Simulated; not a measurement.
**K2Sn2O3: densities and their differences**

Aim: see in K2Sn2O3 how the density differs from that of free atoms, which states sit where, how compression changes the bonding charge, how the density follows a moved atom and where a hole goes. The geometry is as listed and is not relaxed.

Computed with an electronic-structure code (DFT PBE, scalar-relativistic, plane waves, PAW, unless a step's input says otherwise).

**1. The starting structure**

The structure is trigonal, space group R-3m (No. 166). Conventional cell: a = 6.001 Å, b = 6.001 Å, c = 14.327 Å, α = 90.00°, β = 90.00°, γ = 120.00°. Around K (site symmetry -3m) lie 6 O at 2.95 Å. K (site symmetry -3m) is surrounded by 6 O at 3.00 Å. Around Sn (site symmetry 3m) lie 3 O at 2.03 Å. O (site symmetry 2/m) is surrounded by 2 Sn at 2.03 Å.

Coordinates:

```cif
data_structure
_symmetry_space_group_name_H-M 'R-3m:H'
_symmetry_Int_Tables_number 166
_cell_length_a 6.0010
_cell_length_b 6.0010
_cell_length_c 14.3270
_cell_angle_alpha 90.000
_cell_angle_beta 90.000
_cell_angle_gamma 120.000
_cell_volume 446.82
loop_
_atom_site_label
_atom_site_type_symbol
_atom_site_symmetry_multiplicity
_atom_site_Wyckoff_symbol
_atom_site_fract_x
_atom_site_fract_y
_atom_site_fract_z
_atom_site_occupancy
K1 K 3 a 0.00000 0.00000 0.00000 1
K2 K 3 b 0.33333 0.66667 0.16667 1
Sn1 Sn 6 c 0.33333 0.66667 0.90680 1
O1 O 9 d 0.16667 0.33333 0.83333 1
```

The structure comes from the Crystallography Open Database.

**2. Self-consistent density**

File input.yaml:

```yaml
crystal:
  lattice:
    - [3.0005, 1.7323394827, 4.7756666667]
    - [-3.0005, 1.7323394827, 4.7756666667]
    - [0.0, -3.4646789654, 4.7756666667]
  atoms:
    - { symbol: K, position: [0.0, 0.0, 0.0] }
    - { symbol: K, position: [0.5, 0.5, 0.5] }
    - { symbol: Sn, position: [0.24013, 0.24013, 0.24013] }
    - { symbol: Sn, position: [0.75987, 0.75987, 0.75987] }
    - { symbol: O, position: [0.0, 0.0, 0.5] }
    - { symbol: O, position: [0.5, 0.0, 0.0] }
    - { symbol: O, position: [0.0, 0.5, 0.0] }
basis:
  ecutwfc: 420
  fft_grid_basis: typed
kpoints:
  mp_grid: { grid: [6, 6, 6] }
hamiltonian:
  xc: pbe
  pseudopotentials: { kind: paw }
scf:
  occupations: { method: gaussian, width: 0.05 }
output:
  forces: true
  stress: true
  eigenvalues: true
  bader: true
  write_density: true
  volumetric_format: npy
  elf: true
```

The run is started by

```console
$ dft run input.yaml --threads 2 --pin off --max-ram 4096MiB --backend cpu --events-out ev --progress --plain --runs-dir out
```

Standard output, shortened:

```text
Warning: RAYON_NUM_THREADS=2 ignored (pool sized by the plan → 2); use --threads N
[...]
Pseudopotentials: kind: paw
Pseudopotential: K, paw, valence charge 9, recommended cutoff 420 eV (normal), K.paw
Pseudopotential: Sn, paw, valence charge 14, recommended cutoff 420 eV (normal), Sn.paw
Pseudopotential: O, paw, valence charge 6, recommended cutoff 420 eV (normal), O.paw
Functional definition: PBE
[...]
Crystal: 7 atoms, lattice volume = 148.940 Å³
Basis set: ecut = 420 eV, 2871 PW (Γ), exchange–correlation on 80×80×80 points (8 copies of the dense FFT grid, shifted against one another)
Bands: 39, of which v1, the nominal top of the filled ones, is band 32 counted from 1 (31 counted from 0)
Symmetry: 12 space group operations
Space group: R-3m (ITA 166), of the structure as read, at distance tolerance 5.3e-5 Å
k-points: 32 of 216
[...]
SCF iter   1: F=—  HF=-16828.804172 eV  |F-HF|=—  |Δ(HF+E_count)|=         —  Δρ=1.09e-3  dr2=1.57e-3  ethr=1.77e-3  ⟨swp⟩=9.5  Hψ=6246  notcnv=0  defer=3
[...]
SCF iter   7: F=-16828.806138 eV  HF=-16828.806138 eV  |F-HF|=1.05e-9  |Δ(HF+E_count)|=   1.86e-8  Δρ=1.53e-6  dr2=4.12e-9  ethr=1.56e-10  ⟨swp⟩=10.6  Hψ=6068  notcnv=0
[...]
SCF converged after 7 iterations
Free energy (F): -16828.806138 eV
[...]
E sigma→0 (E₀):  -16828.806138 eV
Fermi energy:    7.474086 eV
[...]
--- Forces (eV/Å), atoms counted from 1 ---
  atom   1  K     -0.00000000     0.00000000    -0.00000000
  atom   2  K      0.00000000     0.00000000     0.00000000
  atom   3  Sn    -0.00000000    -0.00000000     0.93696654
  atom   4  Sn     0.00000000     0.00000000    -0.93696654
  atom   5  O     -0.00000000     0.00000000     0.00000000
  atom   6  O      0.00000000    -0.00000000    -0.00000000
  atom   7  O     -0.00000000     0.00000000     0.00000000
[...]
--- Stress (GPa, compression-positive) ---
        3.832908       0.000000       0.000000
        0.000000       3.832908      -0.000000
        0.000000       0.000000       2.804659
  P = ⅓ Tr σ = 3.4902 GPa (34.902 kbar)
--- Band table (eV; the first three rows and the last of 32) ---
[...]
--- Bader charges: 7 sites ---
  site symbol  charge [e]  shift [e]
     0      K      0.8089     0.0000
     1      K      0.8019     0.0000
     2     Sn      1.1915     0.0087
     3     Sn      1.1915     0.0087
     4      O     -1.3313     0.0058
     5      O     -1.3313     0.0058
     6      O     -1.3313     0.0058
  estimated error of the sums over rays = 6.3e-4 e
```

It took 56 s on 2 threads of Arm Neoverse N1, shared host; peak memory 0.48 GiB.

**3. Density, ELF and deformation density**

Axes a, b and c in the maps are those of this run's conventional cell (a, b, c = 6.001, 6.001, 14.327 Å).

Density in a lattice plane of the grid's cell (edges 6.00 and 14.33 Å, at 0.000 of the third edge), which holds K and Sn and O.

Ten even steps from ' ' (0.02 e/Å³) to '@' (14.28 e/Å³):
```
..                  
                    
                    
::                  
@@::              ::
                    
                    
                    
..                  
::..    ..++..    ..
..                  
                    
                    
                    
@@::              ::
::                  
                    
                    
..                  
::..              ..
```
Columns run along the first of these edges and rows up along the second, over one cell in 10 and 20 even steps from the bottom left corner. Atoms in the plane (fractional): K at (0.00, 0.00), K at (0.00, 0.50), Sn at (0.00, 0.24), Sn at (0.00, 0.76), O at (0.50, 0.50).

ELF in the same plane.

Ten even steps from '0' (0.00) to '9' (0.87):
```
9800111008
0023101320
1278202872
1246202642
0121000121
4561000165
9940000049
0000111000
9802797208
6923929329
9802797208
0000111000
9940000049
4561000165
0121000121
1246202642
1278202872
0023101320
9800111008
6940010049
```
Columns run along the first of these edges and rows up along the second, over one cell in 10 and 20 even steps from the bottom left corner. Atoms in the plane (fractional): K at (0.00, 0.00), K at (0.00, 0.50), Sn at (0.00, 0.24), Sn at (0.00, 0.76), O at (0.50, 0.50).

Both are smooth fields of the valence electrons: close to the nuclei they are not physical.

The highest ELF values outside the cores: 0.87 beside Sn, off the lines to its neighbours, 1.6 Å from Sn; 0.84 in the shell around O, 0.6 Å from O; 0.84 beside O, off the lines to its neighbours, 0.6 Å from O.

The reference for the deformation density is the superposition of neutral spherical atoms (taken from a run stopped after its first cycle, not shown).

Deformation density: the crystal less neutral atoms. These are valence pseudo-densities (PAW): inside the atomic spheres they are not the true ones.

Deformation density in a lattice plane of the grid's cell (edges 5.90 and 5.90 Å, at 0.000 of the third edge), which holds K and O.

Ten even steps from ' ' (-71.05 × 10⁻³ e/Å³) to '@' (237.26 × 10⁻³ e/Å³):
```
......::::..::::--==**##----%%##==--::::....::::
::::::::::::..::::--==++**++****==--::........::
::::::::::::....::::::--==++++++--::::..........
..::::::::..........::::::::--::::..............
::::..........................        ....::::::
--::::::....................          ..::------
==----::::....................        ::--++++++
%%**==--::..........::::........    ..::==**##%%
@@%%**==::::........::::::::..........::==**++++
..::++++--::........::::::::::........::--++++::
@@++++**==::..........::::::::........::::==**%%
%%%%##**==::..    ........::::..........::--==**
==++++++--::        ....................::::----
--------::..          ....................::::::
::::::::....        ..........................::
................::::--::::::::..........::::::::
::..........::::--++++++==--::::::....::::::::::
::::........::--==****++**++==--::::..::::::::::
..::::....::::--==##%%----##**==--::::..::::....
....::::..::::::==**@@%%..%%@@**==::::::..::::..
```
Columns run along the first of these edges and rows up along the second, over one cell in 24 and 20 even steps from the bottom left corner. Atoms in the plane (fractional): K at (0.00, 0.00), O at (0.00, 0.50), O at (0.50, 1.00).

**Where does charge go when the atoms form this crystal?**

- O–Sn (2.03 Å): Δρ is +0.009 e/Å³ at the midpoint, with little build-up between the atoms.
- K–O (2.95 Å): Δρ is about zero at the midpoint, so little bond charge builds up halfway.
- K–O (3.00 Å): Δρ is about zero at the midpoint, so little bond charge builds up halfway.
- In all about 0.26 e an atom is rearranged against the free atoms.
- Bader charges: K +0.81, Sn +1.19 and O −1.33 e.

**Metal or insulator at this level?**

It is gapped, with a Kohn–Sham gap of 1.1 eV on the k-point mesh.

**4. Densities by energy window**

The windows are set from the levels of the base run, in eV from its Fermi level.

Changes to input.yaml since step 2:

```diff
@@ -23,9 +23,28 @@
   occupations: { method: gaussian, width: 0.05 }
+  n_extra_bands: 7
 output:
   forces: true
-  stress: true
+  stress: false
   eigenvalues: true
-  bader: true
-  write_density: true
+  bader: false
+  write_density: false
   volumetric_format: npy
-  elf: true
+  band_densities:
+    - { e_range: [-1.14, -0.53] }
+    - { e_range: [0.54, 1.15] }
+    - { e_range: [-9.98, -6.82] }
+    - { e_range: [-6.82, -3.68] }
+    - { e_range: [-9.99, -0.51] }
+    - { e_range: [-14.61, -14.24] }
+    - { e_range: [-19.48, -17.73] }
+  dos:
+    e_range: [-30, 8]
+    de: 0.02
+    method: { smearing: { sigma: 0.03, scheme: gaussian } }
+    projected: { site_lists: { K: [K], O: [O], Sn: [Sn] } }
+checkpoint:
+  read: start.run
+  write: ck
+  compress: false
+  write_wavefunctions: false
+  write_every: 100000
```

The run is started by

```console
$ dft run input.yaml --threads 2 --pin off --max-ram 4096MiB --backend cpu --events-out ev --progress --plain --runs-dir out
```

Standard output, shortened:

```text
Warning: RAYON_NUM_THREADS=2 ignored (pool sized by the plan → 2); use --threads N
scf.n_extra_bands = 7 over 32 filled bands (N_el = 64.0): the run solves 39 bands
[...]
[... 5 set-up lines as earlier in the session ...]
[...]
Crystal: 7 atoms, lattice volume = 148.940 Å³
Basis set: ecut = 420 eV, 2871 PW (Γ), exchange–correlation on 80×80×80 points (8 copies of the dense FFT grid, shifted against one another)
Bands: 39, of which v1, the nominal top of the filled ones, is band 32 counted from 1 (31 counted from 0)
[... 2 set-up lines as earlier in the session ...]
[...]
  atom   3  Sn     0.00000000     0.00000000     0.93696053
  atom   4  Sn     0.00000000     0.00000000    -0.93696053
  atom   5  O      0.00000000     0.00000000     0.00000000
  atom   6  O     -0.00000000    -0.00000000    -0.00000000
  atom   7  O      0.00000000    -0.00000000     0.00000000
[...]
--- Band table (eV; the first three rows and the last of 32) ---
[...]
--- Band densities, each state counted as filled ---
  window                                       electrons  max residual (eV)  cut levels
  e_range: [-1.14, -0.53]                       0.138889             2.0e-6           0
  e_range: [0.54, 1.15]                         0.333333             3.4e-4           0
  e_range: [-9.98, -6.82]                       3.277778             2.1e-6           0
  e_range: [-6.82, -3.68]                       9.638889             2.1e-6           0
  e_range: [-9.99, -0.51]                      22.000000             2.3e-6           0
  e_range: [-14.61, -14.24]                    12.000000             1.9e-6           0
  e_range: [-19.48, -17.73]                     6.000000             1.4e-6           0
```

Run time: 11 s. Hardware: 2 threads of Arm Neoverse N1, shared host; peak memory 0.47 GiB.

```
window (eV from the valence-band maximum)                                        what it holds  electrons a cell                       main Löwdin character
                        −18.9 to −17.2 eV  a separate group of bands (semicore or deep states)              6.00  O 2s (70 %), Sn 4d (10 %) and Sn 5p (10 %)
                      −14.07 to −13.70 eV  a separate group of bands (semicore or deep states)             12.00                            K 3p (over 95 %)
                           −9.4 to 0.0 eV                         the whole upper valence band             22.00  O 2p (70 %), Sn 5p (15 %) and Sn 5s (10 %)
                          −9.4 to −6.3 eV            the lower third of the upper valence band              3.28                O 2p (50 %) and Sn 5s (40 %)
                          −6.3 to −3.1 eV           the middle third of the upper valence band              9.64                O 2p (75 %) and Sn 5p (15 %)
                           −0.6 to 0.0 eV                          the top of the valence band              0.14  Sn 5p (40 %), O 2p (30 %) and Sn 5s (25 %)
                          +1.1 to +1.7 eV                    the bottom of the conduction band              0.33   Sn 5p (75 %), O 2p (10 %) and O 2s (10 %)
```

Density of the top of the valence band, scaled to one electron a cell, in a lattice plane of the grid's cell (edges 5.90 and 5.90 Å, at 0.000 of the third edge), which holds K and O.

Ten even steps from ' ' (-0.16 × 10⁻³ per Å³) to '@' (196.61 × 10⁻³ per Å³):
```
                    ..**@@==                    
                      ..----..                  
                          ..                    
                                                
                                                
                                                
                                                
....                                            
==++::                                    ..--::
**@@**..                                  ..**@@
==::--..                                    ::++
..                                            ..
                                                
                                                
                                                
                                                
                      ..                        
                    ..----..                    
                      ==@@**..                  
                    ::++**++::                  
```
Columns run along the first of these edges and rows up along the second, over one cell in 24 and 20 even steps from the bottom left corner. Atoms in the plane (fractional): K at (0.00, 0.00), O at (0.00, 0.50), O at (0.50, 1.00).

Löwdin projections on the PAW files' atomic orbitals give Sn 5p (40 %), O 2p (30 %) and Sn 5s (25 %). In space (atomic cells sized by Bader volumes) the density divides as Sn about 60 %, O about 30 % and K about 10 %. It nearly vanishes midway along K–O contacts. 

(Part 1 of 2 ends here.)
